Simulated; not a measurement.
# CHGa2 (quartet): PBE, r2SCAN, PBE0, B3LYP, r2SCAN0 over vertical spin and charge gaps and displaced geometries, cc-pVDZ

Aim: run CHGa2 (quartet) with these functionals over vertical spin and charge gaps and displaced geometries, and hold them against the top wave-function level at the same points.

Program: an electronic-structure code, Gaussian basis. Level of theory: cc-pVDZ, all electrons in the functionals. These are calculated values, not measurements.

To be run: PBE, r2SCAN, PBE0, B3LYP, r2SCAN0, at charge 0, quartet; charge 0, doublet; charge 0, sextet; charge 1, triplet; charge 1, quintet; displaced geometry v1; displaced geometry v2 (not every functional at every point).

33 further runs of the same task are left out: 2 for a known fault of the program, 20 that didn't finish, 11 set aside as unsound or not needed. Runs told in other sessions of the task aren't counted.

### Step 1. The system

The geometry is a PBE0/def2-TZVP stationary point (not a proven minimum). No spin-orbit coupling is included. The filled d shell of Ga may be among the frozen orbitals whatever the setting's name suggests.

4 atoms, charge 0, spin multiplicity 4.

Atoms are counted from 1 here; the program's logs count them from 0.

Bond lengths: C1–Ga2 1.972 Å, Ga2–Ga3 2.656 Å, Ga2–H4 1.985 Å, Ga3–H4 1.826 Å. Angles: C1–Ga2–Ga3 152.3°, C1–Ga2–H4 108.9°, Ga3–Ga2–H4 43.4°, Ga2–Ga3–H4 48.3°, Ga2–H4–Ga3 88.3°.

Coordinates:

```
C     0.00000    0.56250    2.89886
Ga    0.00000   -0.18411    1.07395
Ga    0.00000    0.06826   -1.56996
H     0.00000    1.31093   -0.23178
```

No dispersion term is added. B3LYP takes the VWN-RPA correlation.

The geometry shown and the zero of energy belong to the point charge 0, quartet. The yardstick, UCCSD(T), and other wave-function levels (R restricted, U unrestricted, valence and pair active spaces) come from earlier runs.

### Step 2. PBE, charge 0, quartet

in.yaml reads:

```yaml
crystal:
  periodic: [false, false, false]
  atoms:
    - {symbol: C, position_ang: [0.000000, 0.562501, 2.898860]}
    - {symbol: Ga, position_ang: [0.000000, -0.184109, 1.073946]}
    - {symbol: Ga, position_ang: [0.000000, 0.068259, -1.569961]}
    - {symbol: H, position_ang: [0.000000, 1.310927, -0.231782]}
basis:
  gaussian: {orbitals: cc-pVDZ}
magnetization: {spin_polarized: true, initial_magnetization: 3}
hamiltonian: {xc: {name: PBE}}
output: {orbitals: {seedname: orbitals}}
```

Started as:

```bash
$ dft run in.yaml --threads 1 --pin off --events-out ev --progress --plain --max-ram 2393MiB
```

The log of the run, shortened:

```text
Functional definition: PBE
  name "PBE"
  cite "Perdew, Burke & Ernzerhof, Phys. Rev. Lett. 77, 3865 (1996) doi:10.1103/PhysRevLett.77.3865"
  parent pbe
[...]
994 factors; their error is unknown
[...]
mean field -105784.57762220 eV, -3887.5115242537 hartree, gradient 7.8e-5 eV, S^2 3.756468; 4 other end points of the search recorded, 0 dependent functions left out
reference -105784.57765769 eV, -3887.5115255581 hartree; 36, 33 occupied and 37, 40 virtual orbitals, 994 factors
Total energy: -105784.57765769 eV, -3887.5115255581 hartree
```

It took 11 s on 1 thread of Arm Neoverse V1, shared host.

From the report: ⟨S²⟩ of the determinant 3.756 (pure quartet: 3.75).

### Step 3. PBE, charge 0, sextet

in.yaml, as its differences from that of step 2:

```diff
@@ -9,3 +9,3 @@
   gaussian: {orbitals: cc-pVDZ}
-magnetization: {spin_polarized: true, initial_magnetization: 3}
+magnetization: {spin_polarized: true, initial_magnetization: 5}
 hamiltonian: {xc: {name: PBE}}
```

Launched as before.

The log of the run, shortened:

```text
Functional definition: PBE
  name "PBE"
  cite "Perdew, Burke & Ernzerhof, Phys. Rev. Lett. 77, 3865 (1996) doi:10.1103/PhysRevLett.77.3865"
  parent pbe
[...]
994 factors; their error is unknown
[...]
mean field -105782.31249461 eV, -3887.4282823503 hartree, gradient 1.6e-5 eV, S^2 8.756355; 3 other end points of the search recorded, 0 dependent functions left out
reference -105782.31253257 eV, -3887.4282837451 hartree; 37, 32 occupied and 36, 41 virtual orbitals, 994 factors
Total energy: -105782.31253257 eV, -3887.4282837451 hartree
```

Wall time 7 s (1 thread of Arm Neoverse V1, shared host).

From the report: ⟨S²⟩ of the determinant 8.756 (pure sextet: 8.75).

From charge 0, quartet: +2.265 eV.

### Step 4. PBE, charge 1, triplet

in.yaml, as its differences from that of step 3:

```diff
@@ -9,3 +9,4 @@
   gaussian: {orbitals: cc-pVDZ}
-magnetization: {spin_polarized: true, initial_magnetization: 5}
+total_charge: 1
+magnetization: {spin_polarized: true, initial_magnetization: 2}
 hamiltonian: {xc: {name: PBE}}
```

Launched as before.

The log of the run, shortened:

```text
Functional definition: PBE
  name "PBE"
  cite "Perdew, Burke & Ernzerhof, Phys. Rev. Lett. 77, 3865 (1996) doi:10.1103/PhysRevLett.77.3865"
  parent pbe
[...]
994 factors; their error is unknown
[...]
mean field -105776.72405271 eV, -3887.2229108984 hartree, gradient 1.4e-5 eV, S^2 2.149054; 14 other end points of the search recorded, 0 dependent functions left out
reference -105776.72408996 eV, -3887.2229122672 hartree; 35, 33 occupied and 38, 40 virtual orbitals, 994 factors
Total energy: -105776.72408996 eV, -3887.2229122672 hartree
```

Wall time 23 s (1 thread of Arm Neoverse V1, shared host).

From the report: ⟨S²⟩ of the determinant 2.149 (pure triplet: 2.00).

From charge 0, quartet: +7.854 eV.

### Step 5. PBE, charge 1, quintet

in.yaml, as its differences from that of step 4:

```diff
@@ -10,3 +10,3 @@
 total_charge: 1
-magnetization: {spin_polarized: true, initial_magnetization: 2}
+magnetization: {spin_polarized: true, initial_magnetization: 4}
 hamiltonian: {xc: {name: PBE}}
```

Launched as before.

The log of the run, shortened:

```text
Functional definition: PBE
  name "PBE"
  cite "Perdew, Burke & Ernzerhof, Phys. Rev. Lett. 77, 3865 (1996) doi:10.1103/PhysRevLett.77.3865"
  parent pbe
[...]
994 factors; their error is unknown
[...]
mean field -105775.90386095 eV, -3887.1927694072 hartree, gradient 2.3e-5 eV, S^2 6.006346; 7 other end points of the search recorded, 0 dependent functions left out
reference -105775.90390217 eV, -3887.1927709220 hartree; 36, 32 occupied and 37, 41 virtual orbitals, 994 factors
Total energy: -105775.90390217 eV, -3887.1927709220 hartree
```

It took 12 s on 1 thread of Arm Neoverse V1, shared host.

From the report: ⟨S²⟩ of the determinant 6.006 (pure quintet: 6.00).

From charge 0, quartet: +8.674 eV.

### Step 6. PBE, displaced geometry v1

in.yaml reads:

```yaml
crystal:
  periodic: [false, false, false]
  atoms:
    - {symbol: C, position_ang: [-0.020804, 0.550273, 2.928706]}
    - {symbol: Ga, position_ang: [-0.021637, -0.212480, 1.092639]}
    - {symbol: Ga, position_ang: [0.026327, 0.099198, -1.593881]}
    - {symbol: H, position_ang: [-0.076450, 1.279052, -0.225900]}
basis:
  gaussian: {orbitals: cc-pVDZ}
magnetization: {spin_polarized: true, initial_magnetization: 3}
hamiltonian: {xc: {name: PBE}}
output: {orbitals: {seedname: orbitals}}
```

Launched as before.

The log of the run, shortened:

```text
Functional definition: PBE
  name "PBE"
  cite "Perdew, Burke & Ernzerhof, Phys. Rev. Lett. 77, 3865 (1996) doi:10.1103/PhysRevLett.77.3865"
  parent pbe
[...]
994 factors; their error is unknown
[...]
mean field -105784.57704258 eV, -3887.5115029530 hartree, gradient 4.4e-5 eV, S^2 3.756467; 2 other end points of the search recorded, 0 dependent functions left out
reference -105784.57707815 eV, -3887.5115042602 hartree; 36, 33 occupied and 37, 40 virtual orbitals, 994 factors
Total energy: -105784.57707815 eV, -3887.5115042602 hartree
```

It took 5.5 s on 1 thread of Arm Neoverse V1, shared host.

From the report: ⟨S²⟩ of the determinant 3.756 (pure quartet: 3.75).

From charge 0, quartet: +0.001 eV.

### Step 7. PBE, displaced geometry v2

in.yaml reads:

```yaml
crystal:
  periodic: [false, false, false]
  atoms:
    - {symbol: C, position_ang: [0.115791, 0.570194, 2.891854]}
    - {symbol: Ga, position_ang: [-0.049083, -0.168042, 1.078533]}
    - {symbol: Ga, position_ang: [0.027537, 0.051902, -1.573554]}
    - {symbol: H, position_ang: [0.110646, 1.239301, -0.217161]}
basis:
  gaussian: {orbitals: cc-pVDZ}
magnetization: {spin_polarized: true, initial_magnetization: 3}
hamiltonian: {xc: {name: PBE}}
output: {orbitals: {seedname: orbitals}}
```

Same command.

The log of the run, shortened:

```text
Functional definition: PBE
  name "PBE"
  cite "Perdew, Burke & Ernzerhof, Phys. Rev. Lett. 77, 3865 (1996) doi:10.1103/PhysRevLett.77.3865"
  parent pbe
[...]
994 factors; their error is unknown
[...]
mean field -105784.56446764 eV, -3887.5110408326 hartree, gradient 4.8e-5 eV, S^2 3.756824; 2 other end points of the search recorded, 0 dependent functions left out
reference -105784.56450312 eV, -3887.5110421365 hartree; 36, 33 occupied and 37, 40 virtual orbitals, 994 factors
Total energy: -105784.56450312 eV, -3887.5110421365 hartree
```

Run time: 5 s. Hardware: 1 thread of Arm Neoverse V1, shared host.

From the report: ⟨S²⟩ of the determinant 3.757 (pure quartet: 3.75).

From charge 0, quartet: +0.013 eV.

### Step 8. r2SCAN, charge 0, quartet

in.yaml reads:

```yaml
crystal:
  periodic: [false, false, false]
  atoms:
    - {symbol: C, position_ang: [0.000000, 0.562501, 2.898860]}
    - {symbol: Ga, position_ang: [0.000000, -0.184109, 1.073946]}
    - {symbol: Ga, position_ang: [0.000000, 0.068259, -1.569961]}
    - {symbol: H, position_ang: [0.000000, 1.310927, -0.231782]}
basis:
  gaussian: {orbitals: cc-pVDZ}
magnetization: {spin_polarized: true, initial_magnetization: 3}
hamiltonian: {xc: {name: r2SCAN}}
```

The command is unchanged.

The log of the run, shortened:

```text
Functional definition: r2SCAN
  name "r2SCAN"
  cite "Furness, Kaplan, Ning, Perdew & Sun, J. Phys. Chem. Lett. 11, 8208 (2020) doi:10.1021/acs.jpclett.0c02405"
  cite "Furness, Kaplan, Ning, Perdew & Sun, J. Phys. Chem. Lett. 11, 9248 (2020) doi:10.1021/acs.jpclett.0c03077"
  parent r2scan
[...]
994 factors; their error is unknown
[...]
mean field -105800.42934863 eV, -3888.0940644555 hartree, gradient 3.3e-5 eV, S^2 3.767766; 1 other end points of the search recorded, 0 dependent functions left out
reference -105800.42936269 eV, -3888.0940649720 hartree; 36, 33 occupied and 37, 40 virtual orbitals, 994 factors
Total energy: -105800.42936269 eV, -3888.0940649720 hartree
```

It took 12 s on 1 thread of Arm Neoverse V1, shared host.

From the report: ⟨S²⟩ of the determinant 3.768 (pure quartet: 3.75).

### Step 9. r2SCAN, charge 0, sextet

in.yaml, as its differences from that of step 8:

```diff
@@ -9,3 +9,3 @@
   gaussian: {orbitals: cc-pVDZ}
-magnetization: {spin_polarized: true, initial_magnetization: 3}
+magnetization: {spin_polarized: true, initial_magnetization: 5}
 hamiltonian: {xc: {name: r2SCAN}}
```

Launched as before.

The log of the run, shortened:

```text
Functional definition: r2SCAN
  name "r2SCAN"
  cite "Furness, Kaplan, Ning, Perdew & Sun, J. Phys. Chem. Lett. 11, 8208 (2020) doi:10.1021/acs.jpclett.0c02405"
  cite "Furness, Kaplan, Ning, Perdew & Sun, J. Phys. Chem. Lett. 11, 9248 (2020) doi:10.1021/acs.jpclett.0c03077"
  parent r2scan
[...]
994 factors; their error is unknown
[...]
mean field -105798.29689572 eV, -3888.0156982565 hartree, gradient 9.1e-6 eV, S^2 8.766539; 3 other end points of the search recorded, 0 dependent functions left out
reference -105798.29691014 eV, -3888.0156987863 hartree; 37, 32 occupied and 36, 41 virtual orbitals, 994 factors
Total energy: -105798.29691014 eV, -3888.0156987863 hartree
```

It took 22 s on 1 thread of Arm Neoverse V1, shared host.

From the report: ⟨S²⟩ of the determinant 8.767 (pure sextet: 8.75).

From charge 0, quartet: +2.132 eV.

### Step 10. r2SCAN, charge 1, triplet

in.yaml, as its differences from that of step 9:

```diff
@@ -9,3 +9,5 @@
   gaussian: {orbitals: cc-pVDZ}
-magnetization: {spin_polarized: true, initial_magnetization: 5}
+total_charge: 1
+magnetization: {spin_polarized: true, initial_magnetization: 2}
 hamiltonian: {xc: {name: r2SCAN}}
+output: {forces: true}
```

Launched as before.

The log of the run:

```text
Functional definition: r2SCAN
  name "r2SCAN"
  cite "Furness, Kaplan, Ning, Perdew & Sun, J. Phys. Chem. Lett. 11, 8208 (2020) doi:10.1021/acs.jpclett.0c02405"
  cite "Furness, Kaplan, Ning, Perdew & Sun, J. Phys. Chem. Lett. 11, 9248 (2020) doi:10.1021/acs.jpclett.0c03077"
  parent r2scan
  parameter k0 = 0.174
  parameter k1 = 0.065
  parameter a1 = 4.9479
  exchange = r2scan_x(k0 = k0, k1 = k1, a1 = a1)
  correlation = r2scan_c
994 factors; their error is unknown
mean field evaluation 1: about -105756.7795 eV, gradient 6.1e1 eV
mean field evaluation 2: about -105567.2433 eV, gradient 8.9e1 eV
mean field evaluation 4: about -105787.1958 eV, gradient 2.4e1 eV
mean field evaluation 8: about -105792.3356 eV, gradient 1.2e0 eV
mean field evaluation 16: about -105792.3715 eV, gradient 8.8e-2 eV
mean field evaluation 32: about -105792.3722 eV, gradient 1.4e-4 eV
mean field evaluation 64: about -105791.9730 eV, gradient 1.2e0 eV
mean field evaluation 96: about -105791.8469 eV, gradient 3.7e0 eV
mean field evaluation 128: about -105791.5087 eV, gradient 5.5e-2 eV
mean field -105792.37218292 eV, -3887.7979690770 hartree, gradient 9.9e-6 eV, S^2 2.387118; 11 other end points of the search recorded, 0 dependent functions left out
the calculation of the forces begins
reference -105792.37219720 eV, -3887.7979696016 hartree; 35, 33 occupied and 38, 40 virtual orbitals, 994 factors
Total energy: -105792.37219720 eV, -3887.7979696016 hartree
Atom 0 at     0.000000     0.562501     2.898860 Å, force    -0.000000    -0.208484     0.071218 eV/Å
Atom 1 at     0.000000    -0.184109     1.073946 Å, force     0.000000     1.192444     0.410127 eV/Å
Atom 2 at     0.000000     0.068259    -1.569961 Å, force    -0.000000    -0.416106    -1.712121 eV/Å
Atom 3 at     0.000000     1.310927    -0.231782 Å, force     0.000000    -0.567854     1.230776 eV/Å
Dipole moment:    -0.000000     0.029284    -0.126090 e Å
```

It took 69 s on 1 thread of Arm Neoverse V1, shared host.

From the report: ⟨S²⟩ of the determinant 2.387 (pure triplet: 2.00).

From charge 0, quartet: +8.057 eV.

### Step 11. r2SCAN, charge 1, quintet

in.yaml, as its differences from that of step 10:

```diff
@@ -10,3 +10,3 @@
 total_charge: 1
-magnetization: {spin_polarized: true, initial_magnetization: 2}
+magnetization: {spin_polarized: true, initial_magnetization: 4}
 hamiltonian: {xc: {name: r2SCAN}}
```

Same command.

The log of the run:

```text
Functional definition: r2SCAN
  name "r2SCAN"
  cite "Furness, Kaplan, Ning, Perdew & Sun, J. Phys. Chem. Lett. 11, 8208 (2020) doi:10.1021/acs.jpclett.0c02405"
  cite "Furness, Kaplan, Ning, Perdew & Sun, J. Phys. Chem. Lett. 11, 9248 (2020) doi:10.1021/acs.jpclett.0c03077"
  parent r2scan
  parameter k0 = 0.174
  parameter k1 = 0.065
  parameter a1 = 4.9479
  exchange = r2scan_x(k0 = k0, k1 = k1, a1 = a1)
  correlation = r2scan_c
994 factors; their error is unknown
mean field evaluation 1: about -105777.0649 eV, gradient 3.9e1 eV
mean field evaluation 2: about -105642.2016 eV, gradient 8.6e1 eV
mean field evaluation 4: about -105790.1433 eV, gradient 1.3e1 eV
mean field evaluation 8: about -105791.7904 eV, gradient 4.2e-1 eV
mean field evaluation 16: about -105791.7728 eV, gradient 3.4e-3 eV
mean field evaluation 32: about -105791.7728 eV, gradient 1.5e-5 eV
mean field -105791.77282268 eV, -3887.7759429945 hartree, gradient 2.3e-5 eV, S^2 6.017307; 3 other end points of the search recorded, 0 dependent functions left out
the calculation of the forces begins
reference -105791.77283770 eV, -3887.7759435463 hartree; 36, 32 occupied and 37, 41 virtual orbitals, 994 factors
Total energy: -105791.77283770 eV, -3887.7759435463 hartree
Atom 0 at     0.000000     0.562501     2.898860 Å, force    -0.000000    -0.421865    -0.471111 eV/Å
Atom 1 at     0.000000    -0.184109     1.073946 Å, force     0.000000     0.919703     1.624933 eV/Å
Atom 2 at     0.000000     0.068259    -1.569961 Å, force    -0.000000    -0.153602    -1.740178 eV/Å
Atom 3 at     0.000000     1.310927    -0.231782 Å, force     0.000000    -0.344236     0.586356 eV/Å
Dipole moment:    -0.000000    -0.068077    -0.315334 e Å
```

Run time: 17 s. Hardware: 1 thread of Arm Neoverse V1, shared host.

From the report: ⟨S²⟩ of the determinant 6.017 (pure quintet: 6.00).

From charge 0, quartet: +8.657 eV.

(Part 1 of 3 ends here.)
